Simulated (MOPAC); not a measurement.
# C7H8O (SMILES Cc1cccc(O)c1): AM1

What is the adiabatic ionisation energy of C7H8O at AM1? 

Program for the calculation: MOPAC 23.2.5.

1 further run of the same task is left out (set aside as unsound or not needed).

**What was measured.**

CRC Handbook of Chemistry and Physics quotes, for the gas at 298.15 K: heat of formation -31.6 kcal/mol.

How close the calculation comes is told below.

## (1) The molecule

C7H8O has 16 atoms, charge 0, and is taken as a singlet. SMILES: `Cc1cccc(O)c1`. All atoms were displaced at random from a relaxed shape. The run starts from this shape.

Bond lengths: C1–C2 1.491 Å, C2–C3 1.388 Å, C3–C4 1.372 Å, C4–C5 1.413 Å, C5–C6 1.415 Å, C6–O7 1.372 Å, C2–C8 1.405 Å, C6–C8 1.367 Å, C1–H9 1.114 Å, C1–H10 1.059 Å, C1–H11 1.074 Å, C3–H12 1.080 Å, C4–H13 1.058 Å, C5–H14 1.067 Å, O7–H15 0.978 Å, C8–H16 1.069 Å. Some angles: C1–C2–C3 122.2°, C1–C2–C8 119.9°, C3–C2–C8 117.8°, C2–C3–C4 122.5°, C3–C4–C5 119.5°, C4–C5–C6 118.3°, C5–C6–O7 120.8°, C5–C6–C8 120.6°, O7–C6–C8 118.6°, C2–C8–C6 121.2°.

## (2) A structure relaxation at AM1

input.mop

```
am1 cycles=300 disp gnorm=0.01 gradients bonds threads=1 aux(precision=6)
C7H8O
Cc1cccc(O)c1
C      0.748353 +1    -1.803182 +1     1.413722 +1
C      0.392618 +1    -0.682009 +1     0.497388 +1
C      1.346759 +1    -0.006080 +1    -0.250012 +1
C      1.026260 +1     1.027244 +1    -1.094108 +1
C     -0.318730 +1     1.446626 +1    -1.202162 +1
C     -1.296530 +1     0.770891 +1    -0.433901 +1
O     -2.618703 +1     1.130265 +1    -0.506233 +1
C     -0.943076 +1    -0.259984 +1     0.391091 +1
H      0.991608 +1    -1.387285 +1     2.418492 +1
H      1.603384 +1    -2.325987 +1     1.071533 +1
H     -0.067723 +1    -2.490095 +1     1.536988 +1
H      2.376895 +1    -0.322413 +1    -0.184156 +1
H      1.781061 +1     1.521261 +1    -1.646923 +1
H     -0.583239 +1     2.240802 +1    -1.864292 +1
H     -2.720155 +1     1.871574 +1    -1.136761 +1
H     -1.714504 +1    -0.761728 +1     0.935730 +1
```

Launch:

```console
$ mopac input.mop
```

input.out:

```text
MOPAC v23.2.5
AM1 CALCULATION RESULTS
[...]
 *  GNORM      - EXIT WHEN GRADIENT NORM DROPS BELOW 0.010
[...]
           Empirical Formula: C7 H8 O  =    16 atoms
      MOLECULAR POINT GROUP   :   C1
[...]
 CYCLE:     1 TIME:   0.008 TIME LEFT:  2.00D  GRAD.:   151.303 HEAT: -23.43668
[...]
 CYCLE:    74 TIME:   0.008 TIME LEFT:  2.00D  GRAD.:     0.041 HEAT: -29.92455
[...]
     SCF FIELD WAS ACHIEVED
[...]
                              SUM =        -29.92455 KCAL/MOL = FINAL HEAT OF FORMATION
          TOTAL ENERGY            =      -1326.81016 EV
          ELECTRONIC ENERGY       =      -5572.65870 EV
          CORE-CORE REPULSION     =       4245.84854 EV
          COSMO AREA              =        148.09 SQUARE ANGSTROMS
          COSMO VOLUME            =        140.78 CUBIC ANGSTROMS
          GRADIENT NORM           =          0.04143          =       0.01036 PER ATOM
          IONIZATION POTENTIAL    =          9.044707 EV
          HOMO LUMO ENERGIES (EV) =         -9.045  0.377
          NO. OF FILLED LEVELS    =         21
          MOLECULAR WEIGHT        =        108.1396         POINT GROUP:  C1
[...]
              NET ATOMIC CHARGES AND DIPOLE CONTRIBUTIONS
  ATOM NO.   TYPE          CHARGE      No. of ELECS.   s-Pop       p-Pop
    1          C          -0.181880        4.1819     1.21443     2.96745
    2          C          -0.035637        4.0356     1.19711     2.83853
    3          C          -0.166910        4.1669     1.21698     2.94993
    4          C          -0.088322        4.0883     1.21455     2.87377
    5          C          -0.218362        4.2184     1.21770     3.00066
    6          C           0.081380        3.9186     1.19930     2.71932
    7          O          -0.253349        6.2533     1.86277     4.39058
    8          C          -0.158226        4.1582     1.21362     2.94461
    9          H           0.088384        0.9116     0.91162
   10          H           0.084522        0.9155     0.91548
   11          H           0.084649        0.9154     0.91535
   12          H           0.132981        0.8670     0.86702
[...]
 DIPOLE           X         Y         Z       TOTAL
 POINT-CHG.     0.778    -0.081    -0.029     0.783
 HYBRID         0.054     0.553    -0.480     0.734
 SUM            0.833     0.472    -0.509     1.084
[...]
 * JOB ENDED NORMALLY *
[...]
```

Wall time 0.26 s (1 thread of Arm Neoverse V1, shared host).

The path in brief:

```csv
step,energy from the first frame kept (eV),largest force (eV/Å)
0,0.0000,2.7230
3,-0.2572,1.2208
6,-0.2776,0.4044
9,-0.2801,0.1483
12,-0.2808,0.0891
15,-0.2809,0.0935
18,-0.2811,0.0309
21,-0.2812,0.0129
24,-0.2812,0.0128
27,-0.2812,0.0049
30,-0.2812,0.0017
33,-0.2812,0.0016
36,-0.2812,0.0023
39,-0.2812,0.0045
42,-0.2812,0.0049
45,-0.2812,0.0047
48,-0.2812,0.0133
51,-0.2812,0.0322
54,-0.2813,0.0278
57,-0.2813,0.0070
60,-0.2813,0.0033
63,-0.2813,0.0031
66,-0.2813,0.0027
69,-0.2813,0.0018
72,-0.2813,0.0007
73,-0.2813,0.0009
```

After the run. Bond lengths: C1–C2 1.482 Å, C2–C3 1.402 Å, C3–C4 1.392 Å, C4–C5 1.394 Å, C5–C6 1.401 Å, C6–O7 1.377 Å, C2–C8 1.396 Å, C6–C8 1.404 Å, C1–H9 1.119 Å, C1–H10 1.118 Å, C1–H11 1.118 Å, C3–H12 1.100 Å, C4–H13 1.100 Å, C5–H14 1.098 Å, O7–H15 0.968 Å, C8–H16 1.099 Å. Some angles: C1–C2–C3 120.0°, C1–C2–C8 120.2°, C3–C2–C8 119.8°, C2–C3–C4 120.4°, C3–C4–C5 120.5°, C4–C5–C6 118.9°, C5–C6–O7 122.6°, C5–C6–C8 121.1°, O7–C6–C8 116.3°, C2–C8–C6 119.2°.

## (3) The doublet cation: a geometry optimisation at AM1

mol.mop

```
AM1 DISP DOUBLET GNORM=0.05 CHARGE=1 CYCLES=300 THREADS=1 AUX(PRECISION=6)
optimise of C7H8O

C 0.751767 1 -1.786581 1 1.413247 1
C 0.375196 1 -0.677603 1 0.505749 1
C 1.361277 1 -0.014335 1 -0.238370 1
C 1.018106 1 1.037649 1 -1.083128 1
C -0.308973 1 1.446681 1 -1.201544 1
C -1.292119 1 0.781101 1 -0.457050 1
O -2.625170 1 1.122105 1 -0.516102 1
C -0.959138 1 -0.281926 1 0.397692 1
H 1.121117 1 -1.372617 1 2.385563 1
H 1.567261 1 -2.405977 1 0.964737 1
H -0.122230 1 -2.450370 1 1.624377 1
H 2.410773 1 -0.330670 1 -0.152145 1
H 1.798421 1 1.552108 1 -1.663784 1
H -0.581699 1 2.276068 1 -1.867905 1
H -2.716280 1 1.857267 1 -1.139156 1
H -1.751347 1 -0.786799 1 0.967912 1
```

Launch:

```console
$ mopac mol.mop
```

mol.out:

```text
MOPAC v23.2.5
AM1 CALCULATION RESULTS
[...]
 *  GNORM      - EXIT WHEN GRADIENT NORM DROPS BELOW 0.050
[...]
           Empirical Formula: C7 H8 O  =    16 atoms
      MOLECULAR POINT GROUP   :   C1
[...]
 CYCLE:     1 TIME:   0.016 TIME LEFT:  2.00D  GRAD.:   157.985 HEAT:  167.8813
[...]
 CYCLE:    90 TIME:   0.000 TIME LEFT:  2.00D  GRAD.:     0.049 HEAT:  162.9079
[...]
     SCF FIELD WAS ACHIEVED
[...]
                              SUM =        162.90793 KCAL/MOL = FINAL HEAT OF FORMATION
          TOTAL ENERGY            =      -1318.44815 EV
          ELECTRONIC ENERGY       =      -5552.38813 EV
          CORE-CORE REPULSION     =       4233.93998 EV
          COSMO AREA              =        149.25 SQUARE ANGSTROMS
          COSMO VOLUME            =        142.03 CUBIC ANGSTROMS
          GRADIENT NORM           =          0.04907          =       0.01227 PER ATOM
          IONIZATION POTENTIAL    =         14.955102 EV
          ALPHA SOMO LUMO (EV)    =        -15.015 -5.767
          BETA  SOMO LUMO (EV)    =        -14.955 -7.705
          NO. OF ALPHA ELECTRONS  =         21
          NO. OF BETA  ELECTRONS  =         20
          MOLECULAR WEIGHT        =        108.1396         POINT GROUP:  C1
[...]
              NET ATOMIC CHARGES AND DIPOLE CONTRIBUTIONS
  ATOM NO.   TYPE          CHARGE      No. of ELECS.   s-Pop       p-Pop
    1          C          -0.218638        4.2186     1.22014     2.99850
    2          C           0.015047        3.9850     1.21210     2.77286
    3          C          -0.015201        4.0152     1.25302     2.76218
    4          C          -0.074027        4.0740     1.22851     2.84552
    5          C          -0.158802        4.1588     1.24060     2.91820
    6          C           0.240070        3.7599     1.23430     2.52563
    7          O          -0.114748        6.1147     1.85118     4.26357
    8          C          -0.138405        4.1384     1.23276     2.90565
    9          H           0.133647        0.8664     0.86635
   10          H           0.130578        0.8694     0.86942
   11          H           0.123468        0.8765     0.87653
   12          H           0.192820        0.8072     0.80718
[...]
 DIPOLE           X         Y         Z       TOTAL
 POINT-CHG.     0.318     1.055    -0.917     1.434
 HYBRID        -0.164     0.683    -0.556     0.896
 SUM            0.154     1.738    -1.474     2.284
[...]
                    (S**2)  =    0.887296
[...]
 * JOB ENDED NORMALLY *
[...]
```

Run time: 0.48 s. Hardware: 1 thread of Arm Neoverse V1, shared host.

The path in brief:

```csv
step,energy from the first frame kept (eV),largest force (eV/Å)
0,0.0000,4.2601
4,-0.2019,0.7446
8,-0.2111,0.1404
12,-0.2125,0.1059
16,-0.2129,0.0928
20,-0.2131,0.0273
24,-0.2132,0.0113
28,-0.2133,0.0101
32,-0.2134,0.0108
36,-0.2135,0.0159
40,-0.2141,0.0178
44,-0.2144,0.0126
48,-0.2145,0.0198
52,-0.2146,0.0206
56,-0.2147,0.0727
60,-0.2150,0.0337
64,-0.2153,0.0192
68,-0.2155,0.0052
72,-0.2156,0.0024
76,-0.2156,0.0023
80,-0.2156,0.0013
84,-0.2157,0.0018
88,-0.2157,0.0036
89,-0.2157,0.0011
```

After the run. Bond lengths: C1–C2 1.478 Å, C2–C3 1.431 Å, C3–C4 1.416 Å, C4–C5 1.374 Å, C5–C6 1.445 Å, C6–O7 1.327 Å, C2–C8 1.379 Å, C6–C8 1.437 Å, C1–H9 1.122 Å, C1–H10 1.121 Å, C1–H11 1.119 Å, C3–H12 1.105 Å, C4–H13 1.107 Å, C5–H14 1.104 Å, O7–H15 0.982 Å, C8–H16 1.105 Å. Some angles: C1–C2–C3 118.8°, C1–C2–C8 121.5°, C3–C2–C8 119.7°, C2–C3–C4 120.8°, C3–C4–C5 120.7°, C4–C5–C6 118.8°, C5–C6–O7 123.1°, C5–C6–C8 120.7°, O7–C6–C8 116.2°, C2–C8–C6 119.3°.

## (4) Results

At AM1:

| quantity | value |
| --- | --- |
| run 1, AM1: total energy at the end | -48.75937 Eh |
| run 1, AM1: dipole moment | 1.08 D |
| run 1, AM1: HOMO energy | -9.04 eV |
| run 1, AM1: LUMO energy | 0.38 eV |
| run 1, AM1: HOMO–LUMO gap | 9.42 eV |
| run 1, AM1: heat of formation | -29.9 kcal/mol |
| doublet cation: total energy at the end | -48.45208 Eh |
| doublet cation: HOMO energy (over α and β) | -14.96 eV |
| doublet cation: LUMO energy (over α and β) | -7.71 eV |
| doublet cation: heat of formation | 162.9 kcal/mol |
| doublet cation: ⟨S²⟩ | 0.887 |
| adiabatic ionisation energy (to the doublet cation, no zero-point term) | 8.362 eV |

In words: The adiabatic ionisation energy (to the doublet cation, no zero-point term) is 8.36 eV (807 kJ/mol). The optimisation (run 1, AM1) took 73 steps and changed the energy by -0.281 eV. The measured heat of formation at 298 K is -31.6 kcal/mol (CRC Handbook of Chemistry and Physics); the method is off by +1.7 kcal/mol. ⟨S²⟩ (doublet cation) is 0.89 where a pure doublet has 0.75: the reference is spin-contaminated. The optimisation (doublet cation) took 89 steps and changed the energy by -0.216 eV.
